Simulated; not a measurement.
# NaGeH (singlet): from Hartree-Fock to the top rungs at distance Ge1–Na2 = 6.204 Å, 6-31G, part 2 of 2

Gaussian basis; 6-31G, core rule «outside noble gas», up to 19 orbitals frozen. The steps go on from the part before.

## (10) CASSCF and MRCISD+Q, 2 electrons in 2 orbitals

File in.yaml:

```yaml
crystal:
  periodic: [false, false, false]
  atoms:
    - {symbol: Ge, position_ang: [0.000000, -0.565829, 2.099153]}
    - {symbol: Na, position_ang: [0.000000, -0.474609, -4.104176]}
    - {symbol: H, position_ang: [0.000000, 1.040438, 2.005023]}
basis:
  gaussian: {orbitals: 6-31G}
correlation: {method: fic_mrcisd_q, electrons: outside_noble_gas, active_space: {window: {electrons: 2, orbitals: 2}}}
```

Run with:

```
> dft run in.yaml --threads 1 --pin off --events-out ev --progress --plain --max-ram 2393MiB
```

The program printed, shortened:

```text
Functional definition: HF
  name "HF"
  cite "Fock, Z. Phys. 61, 126 (1930) doi:10.1007/BF01340294"
  parent pbe
[...]
414 factors; integrals over basis functions are off by at most 5.4e-4 eV
[...]
mean field -60880.63433930 eV, -2237.3220455932 hartree, gradient 4.5e-6 eV, S^2 0.000000; 5 other end points of the search recorded, 0 dependent functions left out; unrestricted orbitals would lower it
reference -60880.63433930 eV, -2237.3220455932 hartree; 22, 22 occupied and 22, 22 virtual orbitals, 414 factors
state -60882.54264193 eV, -2237.3921744213 hartree
contracted CI cycle   1: correlation 0.00000000 eV, 0.0000000000 hartree, residual 7.10e0 eV
contracted CI cycle   2: correlation -1.20502232 eV, -0.0442837536 hartree, residual 1.51e0 eV
contracted CI cycle   3: correlation -1.25358861 eV, -0.0460685317 hartree, residual 3.95e-1 eV
contracted CI cycle   4: correlation -1.25641933 eV, -0.0461725586 hartree, residual 8.42e-2 eV
contracted CI cycle   5: correlation -1.25658177 eV, -0.0461785282 hartree, residual 2.27e-2 eV
contracted CI cycle   6: correlation -1.25659900 eV, -0.0461791616 hartree, residual 9.11e-3 eV
contracted CI cycle   7: correlation -1.25660323 eV, -0.0461793171 hartree, residual 5.97e-3 eV
contracted CI cycle   8: correlation -1.25660519 eV, -0.0461793890 hartree, residual 3.78e-3 eV
contracted CI cycle   9: correlation -1.25660563 eV, -0.0461794051 hartree, residual 1.35e-3 eV
contracted CI cycle  10: correlation -1.25660568 eV, -0.0461794069 hartree, residual 5.04e-4 eV
state -60882.54264193 eV, -2237.3921744213 hartree; corrected -60883.85887018 eV, -2237.4405449173 hartree
Total energy: -60883.85887018 eV, -2237.4405449173 hartree
```

Run time: 1.7 s. Hardware: 1 thread of INTEL XEON PLATINUM 8581C at 2.10GHz, shared host.

From the report: 4 determinants; active occupations 1.14, 0.86.

## (11) CASSCF and NEVPT2, 2 electrons in 2 orbitals

in.yaml, as its differences from that of step 10:

```diff
@@ -8,2 +8,2 @@
   gaussian: {orbitals: 6-31G}
-correlation: {method: fic_mrcisd_q, electrons: outside_noble_gas, active_space: {window: {electrons: 2, orbitals: 2}}}
+correlation: {method: sc_nevpt2, electrons: outside_noble_gas, active_space: {window: {electrons: 2, orbitals: 2}}}
```

Launched as before.

The program printed, shortened:

```text
Functional definition: HF
  name "HF"
  cite "Fock, Z. Phys. 61, 126 (1930) doi:10.1007/BF01340294"
  parent pbe
[...]
414 factors; integrals over basis functions are off by at most 5.4e-4 eV
[...]
mean field -60880.63433930 eV, -2237.3220455932 hartree, gradient 4.5e-6 eV, S^2 0.000000; 5 other end points of the search recorded, 0 dependent functions left out; unrestricted orbitals would lower it
reference -60880.63433930 eV, -2237.3220455932 hartree; 22, 22 occupied and 22, 22 virtual orbitals, 414 factors
state -60882.54264193 eV, -2237.3921744213 hartree
state -60882.54264193 eV, -2237.3921744213 hartree; corrected -60883.43301995 eV, -2237.4248952100 hartree
Total energy: -60883.43301995 eV, -2237.4248952100 hartree
```

Wall time 1.4 s (1 thread of INTEL XEON PLATINUM 8581C at 2.10GHz, shared host).

From the report: 4 determinants; active occupations 1.14, 0.86.

## (12) Full CI

in.yaml, as its differences from that of step 11:

```diff
@@ -8,2 +8,2 @@
   gaussian: {orbitals: 6-31G}
-correlation: {method: sc_nevpt2, electrons: outside_noble_gas, active_space: {window: {electrons: 2, orbitals: 2}}}
+correlation: {method: fci, electrons: outside_noble_gas}
```

The command is unchanged.

The program printed, shortened:

```text
Functional definition: HF
  name "HF"
  cite "Fock, Z. Phys. 61, 126 (1930) doi:10.1007/BF01340294"
  parent pbe
[...]
701 factors; integrals over basis functions are off by at most 2.3e-7 eV
[...]
mean field -60880.63440837 eV, -2237.3220481316 hartree, gradient 2.1e-6 eV, S^2 0.000000; 5 other end points of the search recorded, 0 dependent functions left out; unrestricted orbitals would lower it
determinant -60880.63440837 eV, -2237.3220481316 hartree, with singles and doubles -60883.41095915 eV, -2237.4240844905 hartree
determinant -60879.91714717 eV, -2237.2956892684 hartree, with singles and doubles -60882.96055263 eV, -2237.4075323563 hartree
determinant -60880.63440837 eV, -2237.3220481316 hartree, with singles and doubles -60883.74882802 eV, -2237.4365009426 hartree
determinant -60879.91714717 eV, -2237.2956892684 hartree, with singles and doubles -60883.73959961 eV, -2237.4361618047 hartree
unrestricted determinant -60882.55981951 eV, -2237.3928056859 hartree, S^2 0.9988
19 core orbitals not correlated: weight in the atoms' cores, before any rotation towards them, 0.999 or more for the frozen orbitals, at most 0.000 for the correlated occupied ones
reference -60880.63440837 eV, -2237.3220481316 hartree; 3, 3 occupied and 22, 22 virtual orbitals, 701 factors
state -60883.83868584 eV, -2237.4398031564 hartree
Total energy: -60883.83868584 eV, -2237.4398031564 hartree
```

Wall time 17 s (1 thread of INTEL XEON PLATINUM 8581C at 2.10GHz, shared host); peak memory 0.37 GiB.

From the report: 2,666,632 determinants, symmetry A'.

## (13) Natural occupations

Natural occupations of the FCI state about the gap (report; correlated orbitals 1 to 10): 1.967, 1.941, 1.155, 0.841, 0.039, 0.036, 0.007, 0.006, 0.004, 0.002. The count of effectively unpaired electrons, Σ n²(2 − n)², is 1.93; a single determinant of this spin has 0.

## (14) Misses and costs

The yardstick is full CI for this spin, exact in this basis with these frozen cores. Rows without a time are mean-field rows or come out of runs for another level: lower rungs of the coupled-cluster runs, CASSCF and MRCISD of the multireference runs, or the Hartree-Fock search.

Differences are taken before rounding.

```
       method  energy from the lowest RHF (kcal/mol)  from FCI (kcal/mol)    time
          RHF                                   0.00               +73.89        
          UHF                                 -44.40               +29.49        
         RMP2                                 -44.13               +29.76        
         UMP2                                 -64.32                +9.58        
         CISD                                 -61.12               +12.77  0.97 s
        RCCSD                                 -71.82                +2.08        
        UCCSD                                 -73.43                +0.46        
     RCCSD(T)                                 -74.98                -1.09   3.7 s
     UCCSD(T)                                 -73.68                +0.22    10 s
      BCCD(T)                                 -74.39                -0.49   4.1 s
       RCCSDT                                 -73.81                +0.08        
       UCCSDT                                 -73.83                +0.06        
    RCCSDT(Q)                                 -73.95                -0.05   6.5 s
    UCCSDT(Q)                                 -73.87                +0.02    18 s
      RCCSDTQ                                 -73.89                 0.00    16 s
  CASSCF pair                                 -44.01               +29.89        
  NEVPT2 pair                                 -64.54                +9.35   1.4 s
  MRCISD pair                                 -72.98                +0.91        
MRCISD+Q pair                                 -74.36                -0.47   1.7 s
          FCI                                 -73.89                    0    17 s
```

Among the levels timed on like hardware and quicker than the yardstick, those that no quicker one beats, quickest first: CISD (0.97 s, +12.77 kcal/mol); NEVPT2 pair (1.4 s, +9.35 kcal/mol); MRCISD+Q pair (1.7 s, -0.47 kcal/mol); RCCSDT(Q) (6.5 s, -0.05 kcal/mol); RCCSDTQ (16 s, 0.00 kcal/mol).

The program flags RCCSD(T), BCCD(T), RCCSDT(Q), RCCSDTQ as in doubt (see the logs), so those rows may rest on another solution.

## (15) Results

The summary covers parts 1 to 2.

| quantity | value |
| --- | --- |
| FCI from the RHF energy | -3.2043 eV |
| RMP2 from FCI | +29.76 kcal/mol |
| UMP2 from FCI | +9.58 kcal/mol |
| RCCSD from FCI | +2.08 kcal/mol |
| RCCSD(T) from FCI | -1.09 kcal/mol |
| UCCSD(T) from FCI | +0.22 kcal/mol |
| RCCSDT(Q) from FCI | -0.05 kcal/mol |
| UCCSDT(Q) from FCI | +0.02 kcal/mol |
| NEVPT2 pair from FCI | +9.35 kcal/mol |
| MRCISD+Q pair from FCI | -0.47 kcal/mol |
| levels within 1 kcal/mol (43 meV) | UCCSD, UCCSD(T), BCCD(T), RCCSDT, UCCSDT, RCCSDT(Q), UCCSDT(Q), RCCSDTQ, MRCISD pair, MRCISD+Q pair |
| T1 diagnostic | 0.109 |
| effectively unpaired electrons | 1.93 |

**Reading.** RCCSD(T) misses by -1.09 kcal/mol, 1.5 % of the correlation energy. CCSD(T) misses by -1.09 kcal/mol on the restricted determinant and by +0.22 kcal/mol on the unrestricted one; the two need not hold the same state or core. RCCSD(T), BCCD(T), RCCSDT(Q), MRCISD+Q pair fall below full CI, which methods that aren't variational can do. With 1.9 effectively unpaired electrons against 0 the state is strongly multireference. Coupled cluster on one determinant still stays close here. Of the multireference levels listed MRCISD+Q pair comes nearest in total energy (-0.47 kcal/mol), which doesn't show that its space is the better one. These misses are within one basis, not against nature.

RCCSDTQ reaches 0.00 kcal/mol from the reference in 16 s, where FCI took 17 s; the quickest level in the cost chart, CISD, takes 0.97 s and misses by 12.77 kcal/mol.

Hardware used for the timed runs behind this: one thread of Intel Xeon Platinum 8581C. The machines were shared with other jobs. The program was a development build.
